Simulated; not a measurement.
# C₃H₁₂ClGeN₃: a spread of methods and bases, part 2 of 2

Gaussian basis; the settings change from run to run.

## (8) PBE/STO-3G

Options: D4 dispersion.

File in.yaml:

```yaml
crystal:
  periodic: [false, false, false]
  atoms:
    - {symbol: C, position_ang: [2.402755, 1.122691, 0.287597]}
    - {symbol: N, position_ang: [1.483175, 0.117258, -0.203748]}
    - {symbol: Ge, position_ang: [-0.128657, -0.158896, 0.571413]}
    - {symbol: Cl, position_ang: [0.252937, -0.628534, 2.655652]}
    - {symbol: N, position_ang: [-1.212853, 1.291591, 0.679230]}
    - {symbol: C, position_ang: [-1.781414, 1.903520, -0.502100]}
    - {symbol: N, position_ang: [-0.873223, -1.522974, -0.367346]}
    - {symbol: C, position_ang: [-0.210399, -2.812974, -0.456641]}
    - {symbol: H, position_ang: [2.447298, 1.070588, 1.377450]}
    - {symbol: H, position_ang: [2.129909, 2.150517, 0.015940]}
    - {symbol: H, position_ang: [3.411836, 0.926126, -0.085256]}
    - {symbol: H, position_ang: [1.465335, 0.034543, -1.209046]}
    - {symbol: H, position_ang: [-1.794175, 1.341017, 1.500712]}
    - {symbol: H, position_ang: [-1.043190, 1.897805, -1.308524]}
    - {symbol: H, position_ang: [-2.682905, 1.404969, -0.882635]}
    - {symbol: H, position_ang: [-2.030709, 2.951086, -0.308144]}
    - {symbol: H, position_ang: [-1.867604, -1.609907, -0.214221]}
    - {symbol: H, position_ang: [0.858954, -2.660502, -0.612757]}
    - {symbol: H, position_ang: [-0.327487, -3.431736, 0.441715]}
    - {symbol: H, position_ang: [-0.591185, -3.376987, -1.313190]}
basis:
  gaussian: {orbitals: STO-3G}
hamiltonian: {xc: {name: PBE}, dispersion: d4}
output: {forces: true}
```

Started as:

```console
> dft run in.yaml --threads 4 --pin off --events-out ev --progress --plain --max-ram 46080MiB --backend cpu
```

The log of the run (excerpt; [...] marks lines left out):

```text
Functional definition: PBE
  name "PBE"
  cite "Perdew, Burke & Ernzerhof, Phys. Rev. Lett. 77, 3865 (1996) doi:10.1103/PhysRevLett.77.3865"
  parent pbe
[...]
886 factors; integrals over basis functions are off by at most 2.9e-5 eV
[...]
mean field -75907.94376400 eV, -2789.5654810746 hartree, gradient 5.2e-6 eV, S^2 0.000000; 0 other end points of the search recorded, 0 dependent functions left out
[...]
reference -75907.94379951 eV, -2789.5654823797 hartree; 50, 50 occupied and 19, 19 virtual orbitals, 886 factors
Total energy: -75908.48735582 eV, -2789.5854577057 hartree
Atom 0 at     2.402755     1.122691     0.287597 Å, force     0.364943     0.313949     0.089518 eV/Å
Atom 1 at     1.483175     0.117258    -0.203748 Å, force    -2.907956    -1.425825     2.408835 eV/Å
Atom 2 at    -0.128657    -0.158896     0.571413 Å, force    -0.257854     0.678375    -2.349612 eV/Å
[...]
Atom 10 at     3.411836     0.926126    -0.085256 Å, force     0.708267    -0.026060    -0.292000 eV/Å
Atom 11 at     1.465335     0.034543    -1.209046 Å, force     0.240236    -0.090638    -1.971758 eV/Å
Atom 12 at    -1.794175     1.341017     1.500712 Å, force    -1.305323     0.297154     1.496831 eV/Å
Atom 13 at    -1.043190     1.897805    -1.308524 Å, force     0.449916    -0.031916    -0.521034 eV/Å
Atom 14 at    -2.682905     1.404969    -0.882635 Å, force    -0.746286    -0.280554    -0.367475 eV/Å
Atom 15 at    -2.030709     2.951086    -0.308144 Å, force    -0.294404     0.720208     0.091298 eV/Å
Atom 16 at    -1.867604    -1.609907    -0.214221 Å, force    -2.036450    -0.464196     0.219493 eV/Å
Atom 17 at     0.858954    -2.660502    -0.612757 Å, force     0.723140     0.118963    -0.085509 eV/Å
Atom 18 at    -0.327487    -3.431736     0.441715 Å, force    -0.051560    -0.579625     0.604163 eV/Å
Atom 19 at    -0.591185    -3.376987    -1.313190 Å, force    -0.273172    -0.477537    -0.533561 eV/Å
Dipole moment:    -0.330575     0.082613    -0.558741 e Å
```

It took 1.8 s on 4 threads of AMD EPYC 7R13, shared host.

Largest force 4.036 eV/Å, dipole 3.14 D.

## (9) BHLYP/x2c-TZVPPall

in.yaml, as its differences from that of step 8:

```diff
@@ -24,4 +24,4 @@
 basis:
-  gaussian: {orbitals: STO-3G}
-hamiltonian: {xc: {name: PBE}, dispersion: d4}
+  gaussian: {orbitals: x2c-TZVPPall}
+hamiltonian: {xc: {name: BHLYP}}
 output: {forces: true}
```

Started as:

```console
> dft run in.yaml --threads 4 --pin off --events-out ev --progress --plain --max-ram 46080MiB --backend cuda --devices 0, --max-vram 37GiB
```

The log of the run (excerpt; [...] marks lines left out):

```text
Functional definition: BHLYP
  name "BHLYP"
  cite "Becke, J. Chem. Phys. 98, 1372 (1993) doi:10.1063/1.464304"
  cite "Becke, Phys. Rev. A 38, 3098 (1988) doi:10.1103/PhysRevA.38.3098"
  cite "Lee, Yang & Parr, Phys. Rev. B 37, 785 (1988) doi:10.1103/PhysRevB.37.785"
[...]
2661 factors; their error is unknown
[...]
mean field -77452.92265231 eV, -2846.3424079958 hartree, gradient 5.4e-5 eV, S^2 0.000000; 0 other end points of the search recorded, 0 dependent functions left out
[...]
reference -77452.92291304 eV, -2846.3424175775 hartree; 50, 50 occupied and 394, 394 virtual orbitals, 2661 factors
Total energy: -77452.92291304 eV, -2846.3424175775 hartree
Relativity: scalar
Atom 0 at     2.402755     1.122691     0.287597 Å, force     0.210044     0.170884     0.126915 eV/Å
Atom 1 at     1.483175     0.117258    -0.203748 Å, force    -0.147222     0.038726    -0.260952 eV/Å
[...]
Atom 10 at     3.411836     0.926126    -0.085256 Å, force    -0.304481     0.062226     0.098084 eV/Å
Atom 11 at     1.465335     0.034543    -1.209046 Å, force     0.013658     0.037924     0.410138 eV/Å
Atom 12 at    -1.794175     1.341017     1.500712 Å, force     0.238821    -0.018350    -0.340920 eV/Å
Atom 13 at    -1.043190     1.897805    -1.308524 Å, force    -0.226610     0.006618     0.238133 eV/Å
Atom 14 at    -2.682905     1.404969    -0.882635 Å, force     0.272703     0.146030     0.133075 eV/Å
Atom 15 at    -2.030709     2.951086    -0.308144 Å, force     0.066365    -0.318905    -0.049426 eV/Å
Atom 16 at    -1.867604    -1.609907    -0.214221 Å, force     0.405853     0.023199    -0.069863 eV/Å
Atom 17 at     0.858954    -2.660502    -0.612757 Å, force    -0.329138    -0.053550     0.041082 eV/Å
Atom 18 at    -0.327487    -3.431736     0.441715 Å, force     0.021121     0.194512    -0.273733 eV/Å
Atom 19 at    -0.591185    -3.376987    -1.313190 Å, force     0.102841     0.171207     0.262208 eV/Å
Dipole moment:    -0.267318     0.093670    -0.450893 e Å
```

It took 7 s on 1 × H100 (card shared with other runs) with 4 threads of AMD EPYC 7R13, shared host.

Largest force 0.417 eV/Å, dipole 2.56 D.

## (10) SPW92/6-31G*

in.yaml, as its differences from that of step 9:

```diff
@@ -24,4 +24,4 @@
 basis:
-  gaussian: {orbitals: x2c-TZVPPall}
-hamiltonian: {xc: {name: BHLYP}}
+  gaussian: {orbitals: "6-31G*"}
+hamiltonian: {xc: {name: SPW92}}
 output: {forces: true}
```

Started as:

```console
> dft run in.yaml --threads 4 --pin off --events-out ev --progress --plain --max-ram 46080MiB --backend cpu
```

The log of the run (excerpt; [...] marks lines left out):

```text
Functional definition: SPW92
  name "SPW92"
  cite "Dirac, Proc. Camb. Phil. Soc. 26, 376 (1930) doi:10.1017/S0305004100016108"
  cite "Slater, Phys. Rev. 81, 385 (1951) doi:10.1103/PhysRev.81.385"
  cite "Perdew & Wang, Phys. Rev. B 45, 13244 (1992) doi:10.1103/PhysRevB.45.13244"
[...]
2163 factors; their error is unknown
[...]
mean field -76617.10643988 eV, -2815.6267287256 hartree, gradient 2.9e-5 eV, S^2 0.000000; 0 other end points of the search recorded, 0 dependent functions left out
[...]
reference -76617.10647469 eV, -2815.6267300047 hartree; 50, 50 occupied and 118, 118 virtual orbitals, 2163 factors
Total energy: -76617.10647469 eV, -2815.6267300047 hartree
Atom 0 at     2.402755     1.122691     0.287597 Å, force    -0.460950    -0.369873    -0.217431 eV/Å
Atom 1 at     1.483175     0.117258    -0.203748 Å, force     0.028779     0.047242     0.720903 eV/Å
[...]
Atom 10 at     3.411836     0.926126    -0.085256 Å, force     0.413658    -0.091160    -0.136497 eV/Å
Atom 11 at     1.465335     0.034543    -1.209046 Å, force    -0.095142    -0.099786    -0.658708 eV/Å
Atom 12 at    -1.794175     1.341017     1.500712 Å, force    -0.345481    -0.018381     0.606895 eV/Å
Atom 13 at    -1.043190     1.897805    -1.308524 Å, force     0.329705    -0.016451    -0.301910 eV/Å
Atom 14 at    -2.682905     1.404969    -0.882635 Å, force    -0.370444    -0.183474    -0.182272 eV/Å
Atom 15 at    -2.030709     2.951086    -0.308144 Å, force    -0.090206     0.432057     0.074931 eV/Å
Atom 16 at    -1.867604    -1.609907    -0.214221 Å, force    -0.663313     0.030147     0.137392 eV/Å
Atom 17 at     0.858954    -2.660502    -0.612757 Å, force     0.446076     0.119902    -0.056961 eV/Å
Atom 18 at    -0.327487    -3.431736     0.441715 Å, force    -0.031827    -0.259269     0.365847 eV/Å
Atom 19 at    -0.591185    -3.376987    -1.313190 Å, force    -0.144416    -0.227439    -0.354250 eV/Å
Dipole moment:    -0.295098     0.100818    -0.514463 e Å
```

It took 1.6 s on 4 threads of AMD EPYC 7R13, shared host.

Largest force 0.807 eV/Å, dipole 2.89 D.

## (11) All runs side by side

| level | charge | multiplicity | geometry | functions | energy (eV) | time |
| --- | --- | --- | --- | --- | --- | --- |
| LC-wPBE/aug-pcseg-2 | 0 | 1 | shaken | 661 | -77311.270 | 47 s |
| B2GP-PLYP/def2-SVP | 0 | 3 | shaken | 194 | -76755.050 | 74 s |
| revPBE0/pcseg-2 | 0 | 1 | relaxed | 425 | -76815.969 | 5 s |
| r2SCAN0/def2-SVPD | 0 | 1 | relaxed | 281 | -76797.067 | 6 s |
| B97/6-31G* | 1 | 2 | relaxed | 168 | -77306.240 | 53 s |
| revPBE/STO-3G | 0 | 1 | shaken | 69 | -75924.407 | 3 s |
| PBE/STO-3G | 0 | 1 | relaxed | 69 | -75908.487 | 1.8 s |
| BHLYP/x2c-TZVPPall | 0 | 1 | relaxed | 444 | -77452.923 | 7 s |
| SPW92/6-31G* | 0 | 1 | relaxed | 168 | -76617.106 | 1.6 s |

## (12) What came out

This closing draws on all 2 parts.

| quantity | value |
| --- | --- |
| runs | 9 |
| quickest | SPW92/6-31G*, 1.6 s |
| slowest | B2GP-PLYP/def2-SVP, 74 s |
| spread of total energies, same state and geometry | 1544.4 eV |
| dipole, same state and geometry | 2.56 to 3.14 D |

Run time spans a factor of 48, from SPW92/6-31G* to B2GP-PLYP/def2-SVP. The jobs differ in tasks and options as well as level. The totals spread over 1544 eV; they can't be compared across methods or bases. Some of these runs are scalar-relativistic and others not, which shifts the totals of all-electron atoms past neon by several eV an atom and more; core potentials, where a basis has them, take the core out of the total altogether. At the PBE0-D4/def2-TZVP geometry and in the same state, the sound runs without point charges leave forces up to 4.04 eV/Å (PBE/STO-3G), against 10.5 eV/Å where the atoms were moved. At that geometry and state the dipole changes by 23 % between the lowest and highest value.
